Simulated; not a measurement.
YbH3:

```
Yb H
1.0
     0.00000    2.60497    2.60497
     2.60497    0.00000    2.60497
     2.60497    2.60497    0.00000
Yb H
1 3
Direct
  0.00000 0.00000 0.00000
  0.50000 0.50000 0.50000
  0.25000 0.25000 0.25000
  0.75000 0.75000 0.75000
```

The cell comes from a database or a generator and needn't be the stable form of this composition.

Base run:

```yaml
Program: an electronic-structure code
Functional: PBE
Potentials_or_basis: built-in PAW
Cutoff: "420 eV (not typed: the program's choice for these potentials)"
k_mesh: 9 × 9 × 9
Occupations: fermi-dirac, width 0.05 eV
Spin: collinear spin, ferromagnetic start
Starting_moments: "[1.0, 0.0, 0.0, 0.0] μB"
Hubbard_terms: Yb f U = 2 eV
```

Its results: band gap on the k mesh none (metal or under the smearing width); pressure -4.3 GPa; net moment 0.33 μB per cell; site moments Yb +0.31; H -0.00, +0.00 μB.

Question: The run is repeated on the same cell with these changes: hubbard terms from Yb f U = 2 eV to none; hubbard projectors from ortho-atomic (the default) to none. What comes out?

Answer: Band gap on the k mesh none (metal or under the smearing width); pressure -5.4 GPa; net moment 0.17 μB per cell; site moments Yb +0.16; H +0.00 μB.

Caveats: spin-orbit coupling is left out, which moves the levels of the heavy elements; the magnetic or orbital state may not be the lowest (some runs); without U or exact exchange the f levels are misplaced, which can close gaps and shift moments and volumes (some runs).

Run times: of two timed runs behind this (inputs of 4 atoms), the shorter took 5.9 s of wall time and the longer 33 s, on 2 threads of Arm Neoverse V2. Launch command: `dft run input.yaml --threads 2 --pin off --max-ram 5632MiB --backend cpu --events-out ev --progress --plain --runs-dir out`. The hosts were shared, and the program was a development build.
